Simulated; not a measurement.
# GaAs: band edges up the ladder

How do gap and band edges of GaAs move from rung to rung, and at what price?

Program: an electronic-structure code. Level of theory: DFT PBEsol, scalar-relativistic, plane waves, PAW. These are calculated values, not measurements.

That is the level of the relaxation; later steps name their own.

1 further run of the same task is left out (set aside as unsound or not needed).

### Step 1. The structure to begin with

The structure is hexagonal, space group P6_3mc (No. 186). The conventional cell has a = 3.989 Å, b = 3.989 Å, c = 6.576 Å, α = 90.00°, β = 90.00°, γ = 120.00°. Ga (site symmetry 3m) has 4 As at 2.45 to 2.46 Å as nearest neighbours. As (site symmetry 3m) is surrounded by 4 Ga at 2.45 to 2.46 Å.

Structure file:

```xyz
4
Lattice="3.9891 0.0000 0.0000 -1.9945 3.4546 0.0000 0.0000 0.0000 6.5763" Properties=species:S:1:pos:R:3 pbc="T T T"
Ga    0.0000    2.3031    6.5763
Ga    1.9945    1.1515    3.2881
As    0.0000    2.3031    2.4596
As    1.9945    1.1515    5.7478
```

It goes back to an entry of the Materials Project, which need not be the stable form.

It is the result of an earlier relaxation at this level (volume 22.66 Å³/atom; gap on the mesh: 0.43 eV).

### Step 2. Band edges over the whole zone

Input file input.yaml:

```yaml
crystal:
  lattice:
    - [3.989078092, 0.0, 0.0]
    - [-1.994539046, 3.4546429653, 0.0]
    - [0.0, 0.0, 6.5763360088]
  atoms:
    - { symbol: Ga, position: [0.3333333333, 0.6666666667, 0.9999931741] }
    - { symbol: Ga, position: [0.6666666667, 0.3333333333, 0.4999931741] }
    - { symbol: As, position: [0.3333333333, 0.6666666667, 0.3740068259] }
    - { symbol: As, position: [0.6666666667, 0.3333333333, 0.8740068259] }
basis:
  ecutwfc: 420
kpoints:
  mp_grid: { grid: [12, 12, 6] }
  band_path: { path: [VBM, CBM], npoints: 2 }
hamiltonian:
  xc: pbesol
scf:
  occupations: { method: gaussian, width: 0.02 }
output:
  forces: true
  stress: true
  eigenvalues: true
```

Started as:

```
$ dft run input.yaml --threads 2 --pin off --max-ram 5120MiB --backend cpu --events-out ev --progress --plain --runs-dir out
```

What it wrote:

```text
Warning: RAYON_NUM_THREADS=2 ignored (pool sized by the plan → 2); use --threads N
Engine: dft, aarch64-unknown-linux-gnu
Pseudopotentials: kind: paw
Pseudopotential: Ga, paw, valence charge 13, recommended cutoff 420 eV (normal), Ga.paw
Pseudopotential: As, paw, valence charge 15, recommended cutoff 420 eV (normal), As.paw
Functional definition: PBEsol
  exchange = pbesol_x
  correlation = pbesol_c
Crystal: 4 atoms, lattice volume = 90.627 Å³
Basis set: ecut = 420 eV, 1761 PW (Γ), exchange–correlation on 54×54×90 points (8 copies of the dense FFT grid, shifted against one another)
Bands: 34, of which v1, the nominal top of the filled ones, is band 28 counted from 1 (27 counted from 0)
Symmetry: 12 space group operations
Space group: P63mc (ITA 186), of the structure as read, at distance tolerance 4.5e-5 Å
k-points: 76 of 864 (time reversal used)
Non-local potential: Ga, projectors of the file, l = 0: 2, l = 1: 2, l = 2: 3, l = 3: 1
Non-local potential: As, projectors of the file, l = 0: 2, l = 1: 2, l = 2: 3, l = 3: 1
PAW form: soft (Blöchl's): semilocal exchange-correlation on the pseudo side does not see the compensation charge
PAW frozen core: Ga, regenerated for the run's functional, and the local potential with it (the file was generated under x = pbe(κ = 0.804, μ = 0.2195149727645171), c = pbe(β = 0.06672455060314922))
PAW frozen core: As, regenerated for the run's functional, and the local potential with it (the file was generated under x = pbe(κ = 0.804, μ = 0.2195149727645171), c = pbe(β = 0.06672455060314922))
PAW one-centre angular grid: Ga, 590 points (default); XC on 64 Gauss nodes
PAW one-centre angular grid: As, 590 points (default); XC on 64 Gauss nodes
Initial density: superposition of atomic densities (neutral atoms: chi_scale 0, normalization atom), corrected by the library's trained network
Initial wavefunctions: pseudopotential atomic-orbital guess
Functional: x = pbesol(κ = 0.804, μ = 0.12345679012345678), c = pbesol(β = 0.046)
SCF iter   1: F=—  HF=-17113.682586 eV  |F-HF|=—  |Δ(HF+E_count)|=         —  Δρ=3.05e-3  dr2=1.35e-2  ethr=1.77e-3  ⟨swp⟩=6.1  Hψ=9601  notcnv=0
preconditioner: auto → Resta (q_TF=auto, 2.518 Å⁻¹)  ε∞=3.6  [insulator: Δε(μ)=0.414 eV  Ē_g=14.556 eV  σ=0.020 eV  W_gap=1.00  n_scr=22 (ndim 8)  ℏωp=23.4 eV  f_vac=0.082  D(μ)=0.00/eV (n_scr^D=0)  ε∞_Penn≈3.6]
SCF iter   2: F=—  HF=-17113.676802 eV  |F-HF|=—  |Δ(HF+E_count)|=   5.78e-3  Δρ=1.57e-3  dr2=3.21e-3  ethr=2.41e-5  ⟨swp⟩=2.8  Hψ=5285  notcnv=0  defer=109
SCF iter   3: F=—  HF=-17113.676375 eV  |F-HF|=—  |Δ(HF+E_count)|=   4.27e-4  Δρ=5.29e-4  dr2=3.51e-4  ethr=5.73e-6  ⟨swp⟩=2.0  Hψ=4186  notcnv=0  defer=109
SCF iter   4: F=—  HF=-17113.676371 eV  |F-HF|=—  |Δ(HF+E_count)|=   3.92e-6  Δρ=2.42e-4  dr2=8.37e-5  ethr=6.27e-7  ⟨swp⟩=2.0  Hψ=3843  notcnv=0  defer=109
SCF iter   5: F=—  HF=-17113.676357 eV  |F-HF|=—  |Δ(HF+E_count)|=   1.42e-5  Δρ=1.14e-4  dr2=1.28e-5  ethr=1.50e-7  ⟨swp⟩=2.0  Hψ=3843  notcnv=0  defer=109
SCF iter   6: F=—  HF=-17113.676368 eV  |F-HF|=—  |Δ(HF+E_count)|=   1.11e-5  Δρ=1.86e-5  dr2=3.26e-7  ethr=2.29e-8  ⟨swp⟩=2.9  Hψ=3834  notcnv=0  defer=109
SCF iter   7: F=-17113.676369 eV  HF=-17113.676369 eV  |F-HF|=1.98e-8  |Δ(HF+E_count)|=   7.43e-7  Δρ=4.76e-6  dr2=2.48e-8  ethr=1.79e-10  ⟨swp⟩=8.1  Hψ=11334  notcnv=0
SCF 1 converged in 7 iterations: F = -17113.676369 eV  dr2 = 2.48e-8
NSCF: frozen V_eff on 28 k-points
NSCF: frozen V_eff on 28 k-points
NSCF: frozen V_eff on 28 k-points
NSCF: frozen V_eff on 10 k-points
NSCF: frozen V_eff on 3 k-points
NSCF: frozen V_eff on 3 k-points
NSCF: frozen V_eff on 3 k-points
NSCF: frozen V_eff on 3 k-points
NSCF: frozen V_eff on 3 k-points
NSCF: frozen V_eff on 3 k-points
NSCF: frozen V_eff on 3 k-points
SCF converged after 7 iterations
Free energy (F): -17113.676369 eV
Harris-Foulkes:  -17113.676369 eV  (|F-HF|=1.98e-8)
Internal energy: -17113.676369 eV  (E = F + TS)
E sigma→0 (E₀):  -17113.676369 eV
Fermi energy:    8.320275 eV
--- Per-component energies (eV) ---
  E_band       = -634.452413
  E_kinetic    = 438.718365
  E_local      = -7860.872713  (includes V_loc(G=0)·N_el)
  E_nonlocal   = -484.471878
  E_hartree    = 3954.200272
  E_xc         = -294.398942
  E_vxc        = -274.759400  (∫ρ·V_xc dr)
  E_paw        = -7485.654005  (= ΣΔE_a)
  E_vpaw       = -361.461076  (= ΣTr[D̂ρ^β])
  E_aug_tail   = -0.000240  (compensation charges beyond the density's cutoff)
  E_ewald      = -5384.856041
  E_core_change = 3.658813  (= ΣΔE_core)
  E_smearing   = -0.000000  (= −TS)
  E_closure    = -0.000000  (closes the sum)
  Σ components = -17113.676369   (vs F -17113.676369, Δ=0.00e0)
--- Forces (eV/Å), atoms counted from 1 ---
  atom   1  Ga    -0.00000000     0.00000000     0.00218600
  atom   2  Ga    -0.00000000    -0.00000000     0.00218600
  atom   3  As     0.00000000     0.00000000    -0.00218334
  atom   4  As    -0.00000000     0.00000000    -0.00218334
  max |Σ_I F_I| component: 5.31e-6 eV/Å
--- Stress (GPa, compression-positive) ---
       -0.043414       0.000000       0.000000
        0.000000      -0.043414      -0.000000
       -0.000000      -0.000000      -0.046121
  P = ⅓ Tr σ = -0.0443 GPa (-0.443 kbar)
--- Band table (eV; the first three rows and the last of 76) ---
  k-point 0: bands = ["-27.1550", "-27.1548", "-27.1522", "-27.1522", "-27.1518", "-27.1518", "-27.1431", "-27.1431", "-27.1425", "-27.1425", "-6.8555", "-6.7751", "-6.7721", "-6.7721", "-6.7594", "-6.7594", "-6.7031", "-6.7031", "-6.6907", "-6.6907", "-4.7308", "-2.9820", "1.3443", "6.8472", "6.8472", "7.9206", "8.1071", "8.1071", "8.5328", "8.7464", "11.5530", "11.5530", "11.9258", "13.4708"]
  k-point 1: bands = ["-27.1550", "-27.1548", "-27.1522", "-27.1522", "-27.1518", "-27.1518", "-27.1431", "-27.1431", "-27.1425", "-27.1425", "-6.8506", "-6.7812", "-6.7715", "-6.7715", "-6.7604", "-6.7604", "-6.7021", "-6.7021", "-6.6913", "-6.6913", "-4.6500", "-3.1707", "1.6919", "6.6968", "6.9132", "6.9132", "7.9942", "7.9942", "8.8344", "9.5157", "11.6608", "11.6608", "11.8723", "13.2825"]
  k-point 2: bands = ["-27.1549", "-27.1548", "-27.1521", "-27.1521", "-27.1519", "-27.1519", "-27.1430", "-27.1430", "-27.1427", "-27.1427", "-6.8369", "-6.7970", "-6.7695", "-6.7695", "-6.7631", "-6.7631", "-6.6995", "-6.6995", "-6.6933", "-6.6933", "-4.4142", "-3.5939", "2.5868", "5.2103", "7.1029", "7.1029", "7.7163", "7.7163", "9.0921", "9.8445", "11.9523", "11.9523", "12.4838", "12.8501"]
  k-point 75: bands = ["-27.1542", "-27.1542", "-27.1518", "-27.1518", "-27.1517", "-27.1517", "-27.1425", "-27.1425", "-27.1425", "-27.1425", "-6.8693", "-6.8693", "-6.7444", "-6.7444", "-6.7424", "-6.7424", "-6.7002", "-6.7002", "-6.6994", "-6.6994", "-2.3778", "-2.3778", "1.3368", "1.3368", "4.2032", "4.2032", "6.3444", "6.3444", "10.0934", "10.0934", "12.7432", "12.7432", "14.2754", "14.2754"]
```

It took 15 s on 2 threads of Arm Neoverse V2, shared host; peak memory 0.45 GiB.

### Step 3. The run at PBEsol

Changes to input.yaml since step 2:

```diff
@@ -14,3 +14,11 @@
   mp_grid: { grid: [12, 12, 6] }
-  band_path: { path: [VBM, CBM], npoints: 2 }
+  band_path:
+    path:
+      - [0.0, 0.0, 0.0]
+      - [0.5, 0.0, 0.0]
+      - [0.3333333333, 0.3333333333, 0.0]
+      - [0.0, 0.0, 0.5]
+      - [0.5, 0.0, 0.5]
+      - [0.3333333333, 0.3333333333, 0.5]
+    npoints: 1
 hamiltonian:
@@ -19,2 +27,3 @@
   occupations: { method: gaussian, width: 0.02 }
+  n_extra_bands: 5
 output:
@@ -23 +32,5 @@
   eigenvalues: true
+  write_density: true
+  write_potential: true
+  elf: true
+  volumetric_format: npy
```

Started as:

```
$ dft run input.yaml --threads 2 --pin off --max-ram 5120MiB --backend cpu --events-out ev --progress --plain --runs-dir out
```

What it wrote:

```text
Warning: RAYON_NUM_THREADS=2 ignored (pool sized by the plan → 2); use --threads N
scf.n_extra_bands = 5 over 28 filled bands (N_el = 56.0): the run solves 33 bands
[... 7 set-up lines as earlier in the session ...]
Crystal: 4 atoms, lattice volume = 90.627 Å³
Basis set: ecut = 420 eV, 1761 PW (Γ), exchange–correlation on 54×54×90 points (8 copies of the dense FFT grid, shifted against one another)
Bands: 33, of which v1, the nominal top of the filled ones, is band 28 counted from 1 (27 counted from 0)
[... 2 set-up lines as earlier in the session ...]
k-points: 76 of 864 (time reversal used)
[... 10 set-up lines as earlier in the session ...]
SCF iter   1: F=—  HF=-17113.682640 eV  |F-HF|=—  |Δ(HF+E_count)|=         —  Δρ=3.07e-3  dr2=1.35e-2  ethr=1.77e-3  ⟨swp⟩=6.2  Hψ=9243  notcnv=0
preconditioner: auto → Resta (q_TF=auto, 2.518 Å⁻¹)  ε∞=3.7  [insulator: Δε(μ)=0.414 eV  Ē_g=14.149 eV  σ=0.020 eV  W_gap=1.00  n_scr=22 (ndim 8)  ℏωp=23.4 eV  f_vac=0.082  D(μ)=0.00/eV (n_scr^D=0)  ε∞_Penn≈3.7]
SCF iter   2: F=—  HF=-17113.676807 eV  |F-HF|=—  |Δ(HF+E_count)|=   5.83e-3  Δρ=1.56e-3  dr2=3.25e-3  ethr=2.42e-5  ⟨swp⟩=2.7  Hψ=5069  notcnv=0  defer=76
SCF iter   3: F=—  HF=-17113.676359 eV  |F-HF|=—  |Δ(HF+E_count)|=   4.48e-4  Δρ=5.18e-4  dr2=3.62e-4  ethr=5.81e-6  ⟨swp⟩=2.1  Hψ=3934  notcnv=0  defer=76
SCF iter   4: F=—  HF=-17113.676372 eV  |F-HF|=—  |Δ(HF+E_count)|=   1.31e-5  Δρ=2.35e-4  dr2=7.96e-5  ethr=6.46e-7  ⟨swp⟩=2.0  Hψ=3800  notcnv=0  defer=76
SCF iter   5: F=—  HF=-17113.676357 eV  |F-HF|=—  |Δ(HF+E_count)|=   1.53e-5  Δρ=1.18e-4  dr2=1.33e-5  ethr=1.42e-7  ⟨swp⟩=2.0  Hψ=3800  notcnv=0  defer=76
SCF iter   6: F=—  HF=-17113.676368 eV  |F-HF|=—  |Δ(HF+E_count)|=   1.11e-5  Δρ=2.04e-5  dr2=4.12e-7  ethr=2.38e-8  ⟨swp⟩=2.0  Hψ=3800  notcnv=0  defer=76
SCF iter   7: F=-17113.676369 eV  HF=-17113.676369 eV  |F-HF|=2.14e-8  |Δ(HF+E_count)|=   8.84e-7  Δρ=5.78e-6  dr2=3.40e-8  ethr=1.79e-10  ⟨swp⟩=12.0  Hψ=19258  notcnv=0
SCF 1 converged in 7 iterations: F = -17113.676369 eV  dr2 = 3.40e-8
NSCF: frozen V_eff on 6 k-points
SCF converged after 7 iterations
Free energy (F): -17113.676369 eV
Harris-Foulkes:  -17113.676369 eV  (|F-HF|=2.14e-8)
Internal energy: -17113.676369 eV  (E = F + TS)
E sigma→0 (E₀):  -17113.676369 eV
Fermi energy:    8.320279 eV
--- Per-component energies (eV) ---
  E_band       = -634.453558
  E_kinetic    = 438.718265
  E_local      = -7860.873834  (includes V_loc(G=0)·N_el)
  E_nonlocal   = -484.472599
  E_hartree    = 3954.201346
  E_xc         = -294.398915
  E_vxc        = -274.759360  (∫ρ·V_xc dr)
  E_paw        = -7485.653165  (= ΣΔE_a)
  E_vpaw       = -361.460890  (= ΣTr[D̂ρ^β])
  E_aug_tail   = -0.000240  (compensation charges beyond the density's cutoff)
  E_ewald      = -5384.856041
  E_core_change = 3.658813  (= ΣΔE_core)
  E_smearing   = -0.000000  (= −TS)
  E_closure    = -0.000000  (closes the sum)
  Σ components = -17113.676369   (vs F -17113.676369, Δ=0.00e0)
--- Forces (eV/Å), atoms counted from 1 ---
  atom   1  Ga    -0.00000000     0.00000000     0.00218622
  atom   2  Ga     0.00000000    -0.00000000     0.00218622
  atom   3  As     0.00000000     0.00000000    -0.00218337
  atom   4  As     0.00000000     0.00000000    -0.00218337
  max |Σ_I F_I| component: 5.70e-6 eV/Å
--- Stress (GPa, compression-positive) ---
       -0.043439       0.000000       0.000000
        0.000000      -0.043439      -0.000000
       -0.000000      -0.000000      -0.046151
  P = ⅓ Tr σ = -0.0443 GPa (-0.443 kbar)
--- Band table (eV; the first three rows and the last of 76) ---
  k-point 0: bands = ["-27.1550", "-27.1548", "-27.1523", "-27.1523", "-27.1518", "-27.1518", "-27.1432", "-27.1432", "-27.1425", "-27.1425", "-6.8555", "-6.7752", "-6.7721", "-6.7721", "-6.7594", "-6.7594", "-6.7031", "-6.7031", "-6.6907", "-6.6907", "-4.7308", "-2.9820", "1.3443", "6.8472", "6.8472", "7.9206", "8.1071", "8.1071", "8.5328", "8.7464", "11.5530", "11.5530", "11.9258"]
  k-point 1: bands = ["-27.1550", "-27.1548", "-27.1522", "-27.1522", "-27.1518", "-27.1518", "-27.1431", "-27.1431", "-27.1426", "-27.1426", "-6.8506", "-6.7812", "-6.7715", "-6.7715", "-6.7604", "-6.7604", "-6.7021", "-6.7021", "-6.6914", "-6.6914", "-4.6500", "-3.1707", "1.6919", "6.6968", "6.9132", "6.9132", "7.9942", "7.9942", "8.8344", "9.5157", "11.6608", "11.6608", "11.8723"]
  k-point 2: bands = ["-27.1550", "-27.1549", "-27.1522", "-27.1522", "-27.1519", "-27.1519", "-27.1430", "-27.1430", "-27.1427", "-27.1427", "-6.8370", "-6.7970", "-6.7695", "-6.7695", "-6.7631", "-6.7631", "-6.6995", "-6.6995", "-6.6933", "-6.6933", "-4.4142", "-3.5939", "2.5868", "5.2103", "7.1029", "7.1029", "7.7163", "7.7163", "9.0921", "9.8445", "11.9523", "11.9523", "12.4838"]
  k-point 75: bands = ["-27.1542", "-27.1542", "-27.1518", "-27.1518", "-27.1517", "-27.1517", "-27.1425", "-27.1425", "-27.1425", "-27.1425", "-6.8693", "-6.8693", "-6.7444", "-6.7444", "-6.7424", "-6.7424", "-6.7002", "-6.7002", "-6.6994", "-6.6994", "-2.3778", "-2.3778", "1.3369", "1.3369", "4.2032", "4.2032", "6.3444", "6.3444", "10.0934", "10.0934", "12.7432", "12.7432", "14.2755"]
```

Run time: 11 s. Hardware: 2 threads of Arm Neoverse V2, shared host; peak memory 0.45 GiB.

Levels at named points, in eV from the top of the last band filled by count:

```tsv
point	band 26	band 27	band 28	band 29	band 30	band 31
Γ	-0.19	0.00	0.00	0.43	0.64	3.45
M	-2.75	-2.46	-1.23	1.23	2.24	3.71
K	-3.11	-3.11	-2.86	2.10	4.71	4.71
A	-0.72	-0.72	-0.72	1.38	1.38	4.26
L	-2.23	-2.12	-2.12	1.21	1.21	2.84
H	-3.90	-1.76	-1.76	1.99	1.99	4.64
```

(Continued in part 2 of 2.)
